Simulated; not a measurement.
# BN: a one-atom displacement scan, part 2 of 2

The task, for BN: map the energy as atom 1 (B) is pushed off its site.

DFT PBE, scalar-relativistic, plane waves, PAW.

### 11 Point x = 0.360 Å

input.yaml

```yaml
crystal:
  lattice:
    - [2.5545800962, 0.0, 0.0]
    - [-1.2772900481, 2.2123312593, 0.0]
    - [0.0, 0.0, 4.2245145363]
  atoms:
    - { symbol: B, position: [0.6666666667, 0.3333333333, 1.085022747] }
    - { symbol: B, position: [0.3333333333, 0.6666666667, 0.4998058548] }
    - { symbol: "N", position: [0.6666666667, 0.3333333333, 0.6251941452] }
    - { symbol: "N", position: [0.3333333333, 0.6666666667, 0.1251941452] }
basis:
  ecutwfc: 420
kpoints:
  mp_grid: { grid: [12, 12, 6] }
hamiltonian:
  xc: pbe
scf:
  occupations: { method: gaussian, width: 0.05 }
output:
  forces: true
  stress: true
  eigenvalues: true
```

Started as:

```
dft run input.yaml --threads 1 --pin off --max-ram 2560MiB --backend cpu --events-out ev --progress --plain --runs-dir out
```

What it wrote, shortened:

```text
Warning: RAYON_NUM_THREADS=1 ignored (pool sized by the plan → 1); use --threads N
[...]
Pseudopotentials: kind: paw
Pseudopotential: B, paw, valence charge 3, recommended cutoff 420 eV (normal), B.paw
Pseudopotential: N, paw, valence charge 5, recommended cutoff 420 eV (normal), N.paw
Functional definition: PBE
[...]
Crystal: 4 atoms, lattice volume = 23.875 Å³
Basis set: ecut = 420 eV, 465 PW (Γ), exchange–correlation on 36×36×60 points (8 copies of the dense FFT grid, shifted against one another)
Bands: 12, of which v1, the nominal top of the filled ones, is band 8 counted from 1 (7 counted from 0)
Symmetry: 6 space group operations
Space group: P3m1 (ITA 156), of the structure as read, at distance tolerance 2.9e-5 Å
k-points: 100 of 864 (time reversal used)
[...]
SCF iter   1: F=—  HF=-1083.054229 eV  |F-HF|=—  |Δ(HF+E_count)|=         —  Δρ=6.87e-3  dr2=7.50e-3  ethr=1.77e-3  ⟨swp⟩=6.1  Hψ=6852  notcnv=0
[...]
SCF iter   6: F=-1083.053306 eV  HF=-1083.053306 eV  |F-HF|=1.76e-9  |Δ(HF+E_count)|=   1.58e-7  Δρ=7.33e-6  dr2=6.27e-9  ethr=6.25e-10  ⟨swp⟩=5.1  Hψ=5620  notcnv=0
[...]
SCF converged after 6 iterations
Free energy (F): -1083.053306 eV
[...]
E sigma→0 (E₀):  -1083.053306 eV
Fermi energy:    13.824201 eV
[...]
--- Forces (eV/Å), atoms counted from 1 ---
  atom   1  B     -0.00000000     0.00000000    -5.81387850
  atom   2  B      0.00000000    -0.00000000     3.82660280
  atom   3  N     -0.00000000    -0.00000000    -0.83649836
  atom   4  N      0.00000000     0.00000000     2.82379062
[...]
--- Stress (GPa, compression-positive) ---
        9.434983      -0.000000       0.000000
       -0.000000       9.434983      -0.000000
        0.000000      -0.000000      21.562896
  P = ⅓ Tr σ = 13.4776 GPa (134.776 kbar)
--- Band table (eV; the first three rows and the last of 100) ---
  k-point 0: bands = ["-9.7780", "-4.7216", "0.5701", "7.5457", "7.5457", "11.3309", "11.3309", "12.1124", "19.4546", "19.4546", "19.7034", "19.8166"]
[...]
```

Run time: 3.5 s. Hardware: 1 thread of Arm Neoverse V1, shared host; peak memory 0.28 GiB.

### 12 x = -0.240 Å

input.yaml: that of step 11 with these lines changed.

```diff
@@ -6,3 +6,3 @@
   atoms:
-    - { symbol: B, position: [0.6666666667, 0.3333333333, 1.085022747] }
+    - { symbol: B, position: [0.6666666667, 0.3333333333, 0.9429945933] }
     - { symbol: B, position: [0.3333333333, 0.6666666667, 0.4998058548] }
@@ -22 +22,5 @@
   eigenvalues: true
+  write_density: true
+  write_potential: true
+  elf: true
+  volumetric_format: npy
```

Started as:

```
dft run input.yaml --threads 1 --pin off --max-ram 2560MiB --backend cpu --events-out ev --progress --plain --runs-dir out
```

What it wrote, shortened:

```text
Warning: RAYON_NUM_THREADS=1 ignored (pool sized by the plan → 1); use --threads N
[...]
Pseudopotentials: kind: paw
Pseudopotential: B, paw, valence charge 3, recommended cutoff 420 eV (normal), B.paw
Pseudopotential: N, paw, valence charge 5, recommended cutoff 420 eV (normal), N.paw
Functional definition: PBE
[...]
Crystal: 4 atoms, lattice volume = 23.875 Å³
Basis set: ecut = 420 eV, 465 PW (Γ), exchange–correlation on 36×36×60 points (8 copies of the dense FFT grid, shifted against one another)
Bands: 12, of which v1, the nominal top of the filled ones, is band 8 counted from 1 (7 counted from 0)
Symmetry: 6 space group operations
Space group: P3m1 (ITA 156), of the structure as read, at distance tolerance 2.9e-5 Å
k-points: 100 of 864 (time reversal used)
[...]
SCF iter   1: F=—  HF=-1083.201438 eV  |F-HF|=—  |Δ(HF+E_count)|=         —  Δρ=4.42e-3  dr2=5.35e-3  ethr=1.77e-3  ⟨swp⟩=6.0  Hψ=6729  notcnv=0
[...]
SCF iter   6: F=-1083.200872 eV  HF=-1083.200872 eV  |F-HF|=1.33e-7  |Δ(HF+E_count)|=   2.46e-6  Δρ=3.10e-5  dr2=8.88e-8  ethr=6.25e-10  ⟨swp⟩=6.6  Hψ=7429  notcnv=0
[...]
SCF converged after 6 iterations
Free energy (F): -1083.200872 eV
[...]
E sigma→0 (E₀):  -1083.200872 eV
Fermi energy:    13.724899 eV
[...]
--- Forces (eV/Å), atoms counted from 1 ---
  atom   1  B      0.00000000     0.00000000    12.19211812
  atom   2  B     -0.00000000    -0.00000000    -2.87640076
  atom   3  N     -0.00000000    -0.00000000    -5.79707256
  atom   4  N     -0.00000000     0.00000000    -3.51869328
[...]
--- Stress (GPa, compression-positive) ---
        4.405761      -0.000000       0.000000
       -0.000000       4.405761      -0.000000
        0.000000      -0.000000      25.914443
  P = ⅓ Tr σ = 11.5753 GPa (115.753 kbar)
--- Band table (eV; the first three rows and the last of 100) ---
  k-point 0: bands = ["-9.6593", "-4.7222", "-0.0545", "8.4078", "8.4078", "9.5415", "12.4202", "12.4202", "18.9801", "18.9801", "19.8566", "20.9926"]
[...]
```

Run time: 5.2 s. Hardware: 1 thread of Arm Neoverse V1, shared host; peak memory 0.29 GiB.

Density in a lattice plane of the grid's cell (edges 2.55 and 4.22 Å, at 0.333 of the third edge), which holds B and N.

Values in e/Å³, 12 rows by 8 columns:
```
0.41 0.31 0.33 0.48 0.62 0.48 0.54 0.59
0.31 0.18 0.20 0.41 0.92 1.43 1.29 0.72
0.41 0.20 0.24 0.58 1.57 2.75 2.41 1.16
0.67 0.34 0.40 0.95 2.52 3.84 3.54 1.92
0.83 0.48 0.55 1.13 2.63 3.59 3.44 2.07
0.62 0.44 0.48 0.75 1.32 1.90 1.73 1.09
0.34 0.32 0.33 0.36 0.42 0.49 0.47 0.39
0.25 0.31 0.30 0.23 0.17 0.15 0.15 0.18
0.35 0.48 0.46 0.31 0.19 0.14 0.14 0.21
0.58 0.79 0.76 0.54 0.36 0.28 0.29 0.39
0.75 0.89 0.88 0.73 0.62 0.55 0.56 0.63
0.64 0.60 0.62 0.68 0.72 0.53 0.60 0.72
```
Columns run along the first of these edges and rows up along the second, over one cell in 8 and 12 even steps from the bottom left corner. Atoms in the plane (fractional): B at (0.67, 0.94), N at (0.67, 0.63).

ELF in the same plane.

Ten even steps from ' ' (0.01) to '@' (0.91):
```
**++++++++++==::        --++
----::::------::........::--
::..  ....--==++********++==
::..    ..--**%%@@@@@@@@##++
==..  ..::++##%%@@@@@@@@%%**
++--....==**####**++**##%%##
##==::--++##%%**--..::==##%%
%%++--==**%%%%##==..::++%%@@
%%++--==**%%@@%%**++++##@@@@
##==----++##%%%%%%##%%%%%%%%
==--::::--++**##########****
::::::::::::--------------::
::------::......          ..
::==++++==::..            ..
==++****++--::..        ..::
++**##****++--::........::==
##########**++==--::::--==**
##%%########**++==----==**##
%%%%####%%%%##++--::::==**%%
############**==..    ::++##
```
Columns run along the first of these edges and rows up along the second, over one cell in 14 and 20 even steps from the bottom left corner. Atoms in the plane (fractional): B at (0.67, 0.94), N at (0.67, 0.63).

Both are smooth fields of the valence electrons: close to the nuclei they are not physical.

Outside the cores ELF peaks at 0.92 on the B–N line, 0.8 Å from B; 0.91 on the N–B line, 0.8 Å from N.

### 13 Results of the scan

All points in order; energies are free energies above the reference cell:

```csv
x (Å),ΔE (meV/cell),force on the moved atoms (eV/Å),pressure (GPa),gap on the mesh (eV)
-0.600,13653.6,71.335,129.0,0.00
-0.480,7103.8,40.850,68.5,0.00
-0.360,3353.4,23.144,32.0,1.15
-0.240,1282.0,12.192,11.6,2.61
-0.120,280.1,4.971,2.1,4.05
0.000,0.0,0.001,0.0,5.23
0.240,748.7,-5.294,7.6,4.45
0.360,1429.6,-5.814,13.5,3.42
0.480,2088.2,-4.960,18.9,2.82
0.600,2592.0,-3.443,23.1,2.80
```

Where the gap reads zero, the mesh chosen for the insulator is on the coarse side.

### 14 Summary of results

The summary covers parts 1 to 2.

```
                                                        quantity        value
force constant along x, from the points at -0.120, 0 and 0.240 Å  34.97 eV/Å²
```

What this shows: Near the site the force constant is 34.97 eV/Å²; for the mass of B against a rigid frame that is a vibration of about 938 cm⁻¹. The step of 0.24 Å is wide, so anharmonic terms mix in. The undisturbed cell stays the lowest of the sampled points. The well is lopsided: x = -0.600 Å costs 13654 meV against 2592 meV on the other side, and the dearer side brings atoms closer together. The gap on the mesh, 5.23 eV at the start, reads zero at x = -0.600. Spin polarisation is off in the runs that give these values; a magnetic solution could lie lower. Where forces pass 15 eV/Å atoms stand far too close, the PAW spheres overlap strongly and those numbers are rough.
